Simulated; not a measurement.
# Ti2O3: Se on a O site, part 2 of 4

Aim: put Se on a O site into a supercell of Ti2O3 (R-3c host), relax it, and see where its spin, its levels and any extra charge sit.

DFT PBE, scalar-relativistic, plane waves, PAW. Earlier steps stand in the parts before.

**4. The neutral defect**

input.yaml reads:

```yaml
crystal:
  lattice:
    - [-5.106831, -2.94843, 4.592336]
    - [5.106831, -2.94843, 4.592336]
    - [0.0, 5.89686, 4.592336]
  atoms:
    - { symbol: Ti, position: [0.3617497569, 0.3519244923, 0.345465281], spin: 0.2 }
    - { symbol: Ti, position: [0.8490228856, 0.8443179439, 0.3455787407] }
    - { symbol: Ti, position: [0.8443573604, 0.3423364371, 0.8542888023] }
    - { symbol: Ti, position: [0.3569878938, 0.8473119025, 0.8347827054] }
    - { symbol: Ti, position: [0.1474942593, 0.1382162064, 0.1529480599], spin: 0.2 }
    - { symbol: Ti, position: [0.6549493772, 0.6502102125, 0.1526466093] }
    - { symbol: Ti, position: [0.6519407845, 0.1421224545, 0.6638993362] }
    - { symbol: Ti, position: [0.1570169158, 0.6549109003, 0.6440133244] }
    - { symbol: Ti, position: [0.6465026237, 0.145210663, 0.1499734116] }
    - { symbol: Ti, position: [0.1652732221, 0.703316158, 0.1267368992], spin: 0.2 }
    - { symbol: Ti, position: [0.1519866323, 0.1547421408, 0.6489975084] }
    - { symbol: Ti, position: [0.6583813018, 0.6465706844, 0.6561805045] }
    - { symbol: Ti, position: [0.7955327727, 0.3338772844, 0.3715349609], spin: 0.2 }
    - { symbol: Ti, position: [0.3539689832, 0.8529264592, 0.3485238612] }
    - { symbol: Ti, position: [0.3446533179, 0.3473384087, 0.8495129702] }
    - { symbol: Ti, position: [0.8526051509, 0.8407698101, 0.8420377302] }
    - { symbol: Se, position: [0.0672809133, 0.4321242381, 0.2503276639], spin: 0.2 }
    - { symbol: O, position: [0.5986828482, 0.9005127359, 0.2490001117] }
    - { symbol: O, position: [0.5947616965, 0.3997269184, 0.7511339107] }
    - { symbol: O, position: [0.0995218578, 0.9045506487, 0.7472051413] }
    - { symbol: O, position: [0.2456224095, 0.0947113464, 0.4040265817] }
    - { symbol: O, position: [0.733294279, 0.5934250809, 0.4079663891] }
    - { symbol: O, position: [0.7525356253, 0.0864555539, 0.9107344563] }
    - { symbol: O, position: [0.255210594, 0.6004613181, 0.8943139904] }
    - { symbol: O, position: [0.4046533692, 0.2537311477, 0.0945037286] }
    - { symbol: O, position: [0.9058055873, 0.7655297078, 0.0902078309] }
    - { symbol: O, position: [0.8987281091, 0.2435530978, 0.6041019593] }
    - { symbol: O, position: [0.4127492581, 0.7469726784, 0.5877242527] }
    - { symbol: O, position: [0.8970984696, 0.0918669623, 0.2545711777] }
    - { symbol: O, position: [0.4072784074, 0.6023265781, 0.2436146149] }
    - { symbol: O, position: [0.4006782635, 0.0985719819, 0.7494112309] }
    - { symbol: O, position: [0.9121334334, 0.587028939, 0.7488668085] }
    - { symbol: O, position: [0.7348010801, 0.3985942758, 0.0981380774] }
    - { symbol: O, position: [0.289337969, 0.9272297141, 0.0797838035] }
    - { symbol: O, position: [0.2591354902, 0.4071174892, 0.5959115882] }
    - { symbol: O, position: [0.7530316479, 0.9001383587, 0.5952430318] }
    - { symbol: O, position: [0.5720715541, 0.2089668667, 0.4189014781] }
    - { symbol: O, position: [0.1007534068, 0.764840273, 0.4001996169] }
    - { symbol: O, position: [0.0920971584, 0.2408737264, 0.9027526629] }
    - { symbol: O, position: [0.5990539679, 0.7461390939, 0.903008992] }
magnetization:
  spin_polarized: true
basis:
  ecutwfc: 420
  fft_grid_basis: typed
kpoints:
  mp_grid: { grid: [3, 3, 3] }
hamiltonian:
  xc: pbe
  pseudopotentials: { kind: paw }
scf:
  occupations: { method: gaussian, width: 0.05 }
output:
  forces: true
  stress: false
  eigenvalues: true
  bader: true
  write_density: true
  volumetric_format: npy
  populations: true
```

Launch:

```bash
dft run input.yaml --threads 4 --pin off --max-ram 10240MiB --backend cpu --events-out ev --progress --plain --runs-dir out
```

What it wrote:

```text
Warning: RAYON_NUM_THREADS=4 ignored (pool sized by the plan → 4); use --threads N
Engine: dft, x86_64-unknown-linux-gnu
Pseudopotentials: kind: paw
Pseudopotential: Ti, paw, valence charge 12, recommended cutoff 420 eV (normal), Ti.paw
Pseudopotential: Se, paw, valence charge 16, recommended cutoff 420 eV (normal), Se.paw
Pseudopotential: O, paw, valence charge 6, recommended cutoff 420 eV (normal), O.paw
Functional definition: PBE
  parameter kappa = 0.804
  parameter beta = 0.06672455060314922
  exchange = pbe_x(kappa = kappa, mu = beta*pi^2/3)
  correlation = pbe_c(beta = beta)
Crystal: 40 atoms, lattice volume = 414.885 Å³
Basis set: ecut = 420 eV, 8121 PW (Γ), exchange–correlation on 100×100×100 points (8 copies of the dense FFT grid, shifted against one another)
Bands: 214, of which v1, the nominal top of the filled ones, is band 173 counted from 1 (172 counted from 0)
Symmetry: 1 space group operations
Space group: P1 (ITA 1), of the structure as read, at distance tolerance 7.5e-5 Å
Magnetic group: BNS 1.1 (UNI 1), of the structure as read, at distance tolerance 7.5e-5 Å
k-points: 14 of 27 (time reversal used)
Non-local potential: Ti, projectors of the file, l = 0: 3, l = 1: 2, l = 2: 3, l = 3: 1
Non-local potential: Se, projectors of the file, l = 0: 2, l = 1: 2, l = 2: 3, l = 3: 1
Non-local potential: O, projectors of the file, l = 0: 2, l = 1: 2, l = 2: 1
PAW form: soft (Blöchl's): semilocal exchange-correlation on the pseudo side does not see the compensation charge
PAW one-centre angular grid: Ti, 590 points (default); XC on 64 Gauss nodes
PAW one-centre angular grid: Se, 590 points (default); XC on 64 Gauss nodes
PAW one-centre angular grid: O, 110 points (default); XC on 64 Gauss nodes
Initial density: superposition of atomic densities (chi_scale 0.1, normalization cell, long waves kept (reshape's long-wave potential 0.15 eV rms))
Starting moments: Σ|m| = 1 μB on 5 of 40 sites
Initial wavefunctions: pseudopotential atomic-orbital guess
Functional: x = pbe(κ = 0.804, μ = 0.2195149727645171), c = pbe(β = 0.06672455060314922)
SCF iter   1: F=—  HF=-58567.319668 eV  |F-HF|=—  |Δ(HF+E_count)|=         —  Δρ=3.31e-2 (↑3.16e-2 ↓3.31e-2)  dr2=2.11e1  dr2_m=6.02e-2  M=0.101 μB ∫|m|=0.199 μB  β_m=0.30  ethr=3.10e-3  ⟨swp⟩=5.0  Hψ=21670  notcnv=0  defer=4
Mixer restart at iter 1: flushing history
preconditioner: auto → Kerker (q_TF=auto, 2.647 Å⁻¹)  [metal: Δε(μ)=0.007 eV  Ē_g=9.473 eV  σ=0.050 eV  W_gap=0.08  n_scr=134 (ndim 8)  ℏωp=26.3 eV  f_vac=0.000  D(μ)=18.32/eV (n_scr^D=166)]
spin=Collinear: Kerker preconditioning applied to the charge; magnetization (m = ρ↑ − ρ↓) channel mixes plain (no charge-response kernel on spin).
SCF iter   2: F=—  HF=-58566.237402 eV  |F-HF|=—  |Δ(HF+E_count)|=    1.08e0  Δρ=2.29e-2 (↑2.09e-2 ↓2.29e-2)  dr2=1.02e1  dr2_m=2.96e-2  M=0.090 μB ∫|m|=0.197 μB  β_m=0.48  ethr=3.10e-3  ⟨swp⟩=2.0  Hψ=7340  notcnv=0  defer=872
SCF iter   3: F=—  HF=-58567.097591 eV  |F-HF|=—  |Δ(HF+E_count)|=   8.60e-1  Δρ=1.56e-2 (↑1.44e-2 ↓1.56e-2)  dr2=7.12e0  dr2_m=8.70e-3  M=0.065 μB ∫|m|=0.159 μB  β_m=0.72  ethr=2.96e-3  ⟨swp⟩=2.0  Hψ=6523  notcnv=0  defer=872
SCF iter   4: F=—  HF=-58567.269849 eV  |F-HF|=—  |Δ(HF+E_count)|=   1.72e-1  Δρ=1.27e-2 (↑1.27e-2 ↓1.27e-2)  dr2=4.61e0  dr2_m=6.82e-4  M=0.034 μB ∫|m|=0.103 μB  β_m=0.67  ethr=2.06e-3  ⟨swp⟩=3.0  Hψ=10574  notcnv=0  defer=802
SCF iter   5: F=—  HF=-58566.838566 eV  |F-HF|=—  |Δ(HF+E_count)|=   4.31e-1  Δρ=5.33e-3 (↑5.33e-3 ↓5.30e-3)  dr2=8.99e-1  dr2_m=5.30e-5  M=0.019 μB ∫|m|=0.063 μB  β_m=0.71  ethr=1.33e-3  ⟨swp⟩=2.0  Hψ=7886  notcnv=0  defer=802
SCF iter   6: F=—  HF=-58566.950653 eV  |F-HF|=—  |Δ(HF+E_count)|=   1.12e-1  Δρ=7.54e-3 (↑7.54e-3 ↓7.53e-3)  dr2=1.88e0  dr2_m=1.97e-5  M=0.010 μB ∫|m|=0.040 μB  β_m=0.57  ethr=2.60e-4  ⟨swp⟩=3.3  Hψ=12097  notcnv=0  defer=821
SCF iter   7: F=—  HF=-58566.894891 eV  |F-HF|=—  |Δ(HF+E_count)|=   5.58e-2  Δρ=2.91e-3 (↑2.91e-3 ↓2.88e-3)  dr2=2.60e-1  dr2_m=8.95e-6  M=0.008 μB ∫|m|=0.031 μB  β_m=0.62  ethr=2.60e-4  ⟨swp⟩=2.0  Hψ=6349  notcnv=0  defer=821
SCF iter   8: F=—  HF=-58566.898196 eV  |F-HF|=—  |Δ(HF+E_count)|=   3.30e-3  Δρ=2.18e-3 (↑2.18e-3 ↓2.18e-3)  dr2=1.59e-1  dr2_m=3.72e-6  M=0.006 μB ∫|m|=0.023 μB  β_m=0.52  ethr=7.50e-5  ⟨swp⟩=2.0  Hψ=7087  notcnv=0  defer=821
SCF iter   9: F=—  HF=-58566.889441 eV  |F-HF|=—  |Δ(HF+E_count)|=   8.75e-3  Δρ=6.33e-4 (↑6.33e-4 ↓6.30e-4)  dr2=1.11e-2  dr2_m=1.87e-6  M=0.004 μB ∫|m|=0.017 μB  β_m=0.67  ethr=4.60e-5  ⟨swp⟩=2.0  Hψ=6313  notcnv=0  defer=821
[... 6 lines left out ...]
SCF iter  16: F=—  HF=-58566.895800 eV  |F-HF|=—  |Δ(HF+E_count)|=   2.69e-6  Δρ=4.16e-5 (↑4.13e-5 ↓4.16e-5)  dr2=5.49e-5  dr2_m=2.89e-8  M=0.000 μB ∫|m|=0.002 μB  β_m=0.47  ethr=4.00e-8  ⟨swp⟩=2.0  Hψ=6320  notcnv=0  defer=821
SCF iter  17: F=—  HF=-58566.895778 eV  |F-HF|=—  |Δ(HF+E_count)|=   2.21e-5  Δρ=2.69e-5 (↑2.69e-5 ↓2.54e-5)  dr2=2.95e-5  dr2_m=2.10e-8  M=0.000 μB ∫|m|=0.002 μB  β_m=0.47  ethr=1.59e-8  ⟨swp⟩=2.0  Hψ=6256  notcnv=0  defer=821
SCF iter  18: F=—  HF=-58566.895778 eV  |F-HF|=—  |Δ(HF+E_count)|=   2.44e-7  Δρ=1.47e-5 (↑1.45e-5 ↓1.47e-5)  dr2=1.03e-5  dr2_m=1.33e-8  M=0.000 μB ∫|m|=0.002 μB  β_m=0.63  ethr=8.53e-9  ⟨swp⟩=1.1  Hψ=5998  notcnv=0  defer=821
SCF iter  19: F=—  HF=-58566.895779 eV  |F-HF|=—  |Δ(HF+E_count)|=   1.62e-6  Δρ=1.47e-5 (↑1.45e-5 ↓1.47e-5)  dr2=6.34e-6  dr2_m=4.66e-9  M=0.000 μB ∫|m|=0.001 μB  β_m=0.55  ethr=2.98e-9  ⟨swp⟩=2.0  Hψ=9026  notcnv=0  defer=821
SCF iter  20: F=—  HF=-58566.895779 eV  |F-HF|=—  |Δ(HF+E_count)|=   4.27e-7  Δρ=6.48e-6 (↑6.48e-6 ↓6.42e-6)  dr2=1.99e-6  dr2_m=3.03e-9  M=0.000 μB ∫|m|=0.001 μB  β_m=0.58  ethr=1.83e-9  ⟨swp⟩=2.0  Hψ=6272  notcnv=0  defer=821
SCF iter  21: F=—  HF=-58566.895779 eV  |F-HF|=—  |Δ(HF+E_count)|=   8.48e-8  Δρ=5.65e-6 (↑5.65e-6 ↓5.17e-6)  dr2=1.10e-6  dr2_m=1.72e-9  M=0.000 μB ∫|m|=0.001 μB  β_m=0.62  ethr=5.75e-10  ⟨swp⟩=1.4  Hψ=6004  notcnv=0  defer=821
SCF iter  22: F=—  HF=-58566.895779 eV  |F-HF|=—  |Δ(HF+E_count)|=   1.08e-7  Δρ=5.91e-6 (↑5.91e-6 ↓5.61e-6)  dr2=1.18e-6  dr2_m=1.09e-9  M=0.000 μB ∫|m|=0.001 μB  β_m=0.50  ethr=3.17e-10  ⟨swp⟩=2.0  Hψ=6648  notcnv=0  defer=821
SCF iter  23: F=—  HF=-58566.895779 eV  |F-HF|=—  |Δ(HF+E_count)|=   2.20e-8  Δρ=3.15e-6 (↑2.65e-6 ↓3.15e-6)  dr2=2.44e-7  dr2_m=7.22e-10  M=0.000 μB ∫|m|=0.000 μB  β_m=0.46  ethr=3.17e-10  ⟨swp⟩=2.0  Hψ=6196  notcnv=0  defer=821
SCF iter  24: F=—  HF=-58566.895779 eV  |F-HF|=—  |Δ(HF+E_count)|=  9.39e-10  Δρ=1.75e-6 (↑1.75e-6 ↓1.48e-6)  dr2=8.37e-8  dr2_m=3.93e-10  M=0.000 μB ∫|m|=0.000 μB  β_m=0.49  ethr=2.89e-11  ⟨swp⟩=11.5  Hψ=25993  notcnv=0
SCF iter  25: F=-58566.895779 eV  HF=-58566.895779 eV  |F-HF|=1.45e-8  |Δ(HF+E_count)|=   3.52e-9  Δρ=9.12e-7 (↑8.99e-7 ↓9.12e-7)  dr2=2.41e-8  dr2_m=2.46e-10  M=0.000 μB ∫|m|=0.000 μB  ethr=2.42e-11  ⟨swp⟩=2.9  Hψ=11092  notcnv=0
SCF 1 converged in 25 iterations: F = -58566.895779 eV  dr2 = 2.41e-8
WARN: the starting moments were not kept: the SCF closed with an absolute magnetisation of 2.8e-4 μB, where they sum to 1 μB in size (5 sites). That is at most 0.1 of that sum. Measured as dr2_m measures the in/out step, that magnetisation stands 3.5e-9 eV from none, at or under the dr2_threshold of 1.0e-7 eV: it is no larger than a step whose dr2_m would equal this threshold. The system may hold no moment; this SCF shows only that its start led to no more than that. To try another start: raise the starting moments (crystal.atoms[].spin, magnetization.per_species, magnetization.initial_magnetization, or on a non-collinear deck that types none of these the spinor_matrix: blocks that start its atoms; where the total moment is fixed, keep their sum and leave initial_magnetization as it is; typed ones take the place of any that the run laid by itself, positive ones on a crystal's lanthanoids without a Hubbard term where scf.initial_density.shell_occupations: [] is typed) or, if the notice of its spin-set hold's release reads "site moments contracting" or "site moments show no strong build", lengthen the hold (scf.mixing.spin_hold: { on: { confirm: 4 } }). Each may lead to a state that holds a moment. A second SCF, from the converged charge density, with the starting moments and any scf.initial_density.shell_occupations laid on it anew, would have followed, and was not run: the deck does not ask for one (magnetization.retry_lost_moments is false, the default). To let it run, set magnetization.retry_lost_moments: true and run the deck again, where that key's refused combinations let it; where memory then withholds it, that run's warning says so.
SCF converged after 25 iterations
Magnetization: 0.0000 μB (173.0000 up, 173.0000 down)
Absolute magnetization: 0.0003 μB (∫|ρ↑−ρ↓|, with the PAW one-centre terms)
Spin contamination: 0.0000 ħ² per cell (⟨S²⟩ above its minimum at these occupations)
Per-site moments (μB) at R_I (Å): [(1.4636068240632932e-5, 0.796452450409267), (-2.932205731368069e-6, 0.8150353127119654), (-2.592281823966915e-5, 0.8251233102861568), (1.6538364245835937e-5, 0.8182984371006069), (-7.845345798207485e-6, 0.7961917234634676), (-1.2277717931878247e-6, 0.8152198162482125), (2.2356823500107e-5, 0.8183242181358448), (-1.3068542515469723e-5, 0.8256529927210914), (-3.319525670068776e-6, 0.8133999946668466), (1.0101673657357769e-5, 0.8113280543487381), (-8.152541920593147e-6, 0.8188771232906149), (-2.6879883089031945e-6, 0.8086978879419064), (1.7905892693818557e-5, 0.8115813756645662), (-1.3158541932383548e-5, 0.8132336243810734), (-3.865011618735951e-6, 0.8188837106212604), (5.716270632237756e-6, 0.8088237514045976), (-4.3514365909670777e-7, 0.954184455140049), (5.641272759560165e-7, 0.8138446395130615), (3.8302058964204797e-7, 0.8282470500555352), (2.0689284307269475e-8, 0.8284854344109325), (4.848873128049263e-7, 0.8188771232906149), (-1.8176211970331964e-8, 0.8086978879419064), (5.831487014653809e-7, 0.8133999946668466), (-1.7141621787753182e-7, 0.826470656206793), (-3.12559923591334e-8, 0.8188837106212604), (-5.257779251778322e-7, 0.8088237514045976), (8.457827974638166e-8, 0.8275042626831594), (5.136725058759573e-7, 0.8132336243810734), (3.11396801503423e-7, 0.8150353127119654), (-3.139896252489903e-7, 0.8152198162482125), (-6.938237750296452e-7, 0.8182984371006069), (8.262273713963732e-7, 0.8353557110218348), (1.289591292881925e-6, 0.8228727332551202), (-2.862792703354059e-7, 0.7961917234634676), (3.8088134151235043e-7, 0.8256529927210914), (-5.756021008288937e-7, 0.8245636031422351), (-5.160606566867177e-7, 0.796452450409267), (5.958093498055802e-7, 0.8230327511054492), (9.314629553013143e-7, 0.8251233102861568), (-3.7739693503578685e-7, 0.8244807923773749)]
Free energy (F): -58566.895779 eV
Harris-Foulkes:  -58566.895779 eV  (|F-HF|=1.45e-8)
Internal energy: -58566.879678 eV  (E = F + TS)
E sigma→0 (E₀):  -58566.887728 eV
Entropy (-TS):   -0.016101 eV (-0.403 meV/atom)
Fermi energy:    14.034501 eV
--- Per-component energies (eV) ---
  E_band       = -2630.814650
  E_kinetic    = 8575.582432
  E_local      = -22084.489760  (includes V_loc(G=0)·N_el)
  E_nonlocal   = 611.301376
  E_hartree    = 8920.501259
  E_xc         = -3390.764759
  E_vxc        = -4256.414530  (∫ρ·V_xc dr)
  E_paw        = -22300.327531  (= ΣΔE_a)
  E_vpaw       = -3317.853246  (= ΣTr[D̂ρ^β])
  E_aug_tail   = 0.058110  (compensation charges beyond the density's cutoff)
  E_ewald      = -28898.740805
  E_smearing   = -0.016101  (= −TS)
  E_closure    = -0.000000  (closes the sum)
  Σ components = -58566.895779   (vs F -58566.895779, Δ=0.00e0)
--- Forces (eV/Å), atoms counted from 1 ---
  atom   1  Ti    -0.01062398     0.00110527    -0.00264888
  atom   2  Ti    -0.00143329    -0.01800653    -0.00523579
  atom   3  Ti     0.01085318     0.01005136     0.02533915
  atom   4  Ti    -0.00162989     0.01249504     0.01433516
  atom   5  Ti     0.00778497     0.00119120    -0.00673583
  atom   6  Ti    -0.00016671     0.03005992     0.00743230
  atom   7  Ti    -0.00989294    -0.02378634    -0.02957674
  atom   8  Ti     0.01041288    -0.00442105    -0.02558160
  atom   9  Ti     0.00275984    -0.00154924     0.00585231
  atom  10  Ti    -0.00893099    -0.00348786    -0.00152546
  atom  11  Ti     0.00776158     0.00593694    -0.00980255
  atom  12  Ti    -0.00712838    -0.01167049     0.01090242
  atom  13  Ti    -0.01059672     0.01390968     0.00047671
  atom  14  Ti    -0.01015085    -0.00353679    -0.00720738
  atom  15  Ti     0.00722250     0.00332982     0.00625129
  atom  16  Ti    -0.00885313    -0.00097936    -0.00758250
  atom  17  Se     0.00972222    -0.01074984     0.00004990
  atom  18  O     -0.00402677     0.00411613    -0.00016780
  atom  19  O      0.00483482     0.00378010     0.00175247
  atom  20  O      0.00926020    -0.00211187     0.00121734
  atom  21  O      0.00740889     0.00236012    -0.00061961
  atom  22  O      0.01670570    -0.00003881     0.01871508
  atom  23  O     -0.00639283    -0.00160564    -0.00772540
  atom  24  O     -0.01382236    -0.00078601    -0.00659547
  atom  25  O      0.00738871     0.00198987     0.00404961
  atom  26  O      0.00852432     0.00514397    -0.01081152
  atom  27  O     -0.00578176    -0.00768911     0.01276819
  atom  28  O     -0.00298867     0.00302944     0.00792154
  atom  29  O      0.01393070     0.00556446    -0.01315937
  atom  30  O      0.01490743    -0.00978083     0.01514287
  atom  31  O      0.00110814     0.00271242    -0.00182908
  atom  32  O      0.00168861     0.00302333     0.00472725
  atom  33  O     -0.03108557    -0.02843013    -0.01969032
  atom  34  O     -0.00004582     0.00184179    -0.00154495
  atom  35  O      0.00133785    -0.00880524     0.00610985
  atom  36  O     -0.00367772     0.01573865     0.00170965
  atom  37  O      0.01279329     0.00131221     0.00811055
  atom  38  O     -0.01164473     0.01508931     0.01464990
  atom  39  O     -0.00990612     0.00590351    -0.00871827
  atom  40  O      0.00238684    -0.01224929    -0.00075159
  max |Σ_I F_I| component: 1.34e-5 eV/Å
--- Band table (eV; the first three rows and the last of 28) ---
[... 4 lines left out ...]
--- Löwdin populations: 40 sites ---
  site symbol       q [e]    m [muB]
     0     Ti     10.9747     0.0000
     1     Ti     10.8859    -0.0000
     2     Ti     10.8732    -0.0000
     3     Ti     10.9298     0.0000
     4     Ti     10.9727    -0.0000
     5     Ti     10.8863    -0.0000
     6     Ti     10.9297     0.0000
     7     Ti     10.8733    -0.0000
     8     Ti     10.9018    -0.0000
     9     Ti     11.0880     0.0000
    10     Ti     10.8503    -0.0000
    11     Ti     10.9021    -0.0000
    12     Ti     11.0903     0.0000
    13     Ti     10.9001    -0.0000
    14     Ti     10.8512    -0.0000
    15     Ti     10.9021     0.0000
    16     Se     16.2059    -0.0000
    17      O      6.6788     0.0000
    18      O      6.7006     0.0000
    19      O      6.7006    -0.0000
    20      O      6.6916     0.0000
    21      O      6.6852    -0.0000
    22      O      6.6864     0.0000
    23      O      6.6803    -0.0000
    24      O      6.6918     0.0000
    25      O      6.6854    -0.0000
    26      O      6.6807    -0.0000
    27      O      6.6863     0.0000
    28      O      6.6895     0.0000
    29      O      6.6897    -0.0000
    30      O      6.6817    -0.0000
    31      O      6.7011     0.0000
    32      O      6.6958     0.0000
    33      O      6.6493    -0.0000
    34      O      6.7020     0.0000
    35      O      6.6968    -0.0000
    36      O      6.6488    -0.0000
    37      O      6.6960     0.0000
    38      O      6.7016     0.0000
    39      O      6.6971    -0.0000
  spilling = 0.003369 (of n_electrons = 346.000000)
--- Bader charges: 40 sites ---
  site symbol  charge [e]  shift [e]    m [muB]
     0     Ti      1.8664     0.0014     0.0000
     1     Ti      1.9364     0.0017     0.0000
     2     Ti      1.9446     0.0015     0.0000
     3     Ti      1.8993     0.0019     0.0000
     4     Ti      1.8685     0.0014     0.0000
     5     Ti      1.9369     0.0018     0.0000
     6     Ti      1.9001     0.0019     0.0000
     7     Ti      1.9442     0.0015     0.0000
     8     Ti      1.9148     0.0019     0.0000
     9     Ti      1.7497     0.0013     0.0000
    10     Ti      1.9688     0.0016     0.0000
    11     Ti      1.9277     0.0018     0.0000
    12     Ti      1.7470     0.0013     0.0000
    13     Ti      1.9169     0.0019     0.0000
    14     Ti      1.9686     0.0016     0.0000
    15     Ti      1.9272     0.0018     0.0000
    16     Se     -0.8982     0.0003     0.0000
    17      O     -1.2661     0.0015     0.0000
    18      O     -1.2958     0.0009     0.0000
    19      O     -1.2956     0.0009     0.0000
    20      O     -1.2756     0.0011     0.0000
    21      O     -1.2932     0.0013     0.0000
    22      O     -1.2829     0.0012     0.0000
    23      O     -1.2761     0.0012     0.0000
    24      O     -1.2766     0.0011     0.0000
    25      O     -1.2930     0.0013     0.0000
    26      O     -1.2759     0.0012     0.0000
    27      O     -1.2829     0.0012     0.0000
    28      O     -1.2714     0.0010     0.0000
    29      O     -1.2720     0.0010     0.0000
    30      O     -1.2813     0.0013     0.0000
    31      O     -1.2940     0.0009     0.0000
    32      O     -1.2930     0.0010     0.0000
    33      O     -1.2777     0.0019     0.0000
    34      O     -1.2838     0.0009     0.0000
    35      O     -1.2886     0.0011     0.0000
    36      O     -1.2779     0.0019     0.0000
    37      O     -1.2926     0.0010     0.0000
    38      O     -1.2838     0.0009     0.0000
    39      O     -1.2891     0.0011     0.0000
  estimated error of the sums over rays = 5.3e-4 e
```

It took 8.9 min on 4 threads of AMD EPYC 7R43 (Zen 3), shared host; peak memory 3.1 GiB.

Density of the defect cell less that of the perfect one in a lattice plane of the grid's cell (edges 7.47 and 7.47 Å, at 0.244 of the third edge), which holds Se and O.

Ten even steps from '0' (-1.97 e/Å³) to '9' (21.96 e/Å³):
```
000000000000000000000000
000000000000000110000000
000000000000001110000000
000000000000000000000000
000000000000000000000000
000000000000000000000000
000000000111000000000000
000000000000000000000000
011000000000000000000000
122100000000000000000001
299200000000000000000001
156100000000000000000001
000000000000000000000000
000000000000000000000000
000000000000000000000000
000000000000000000000000
000000000000000000000000
000100000000000000001100
000000000000000000001100
000000000000000000000000
```
Columns run along the first of these edges and rows up along the second, over one cell in 24 and 20 even steps from the bottom left corner. Atoms in the plane (fractional): Se at (0.07, 0.43), O at (0.60, 0.90), O at (0.90, 0.09), O at (0.41, 0.60).

(Part 2 of 4 ends here.)
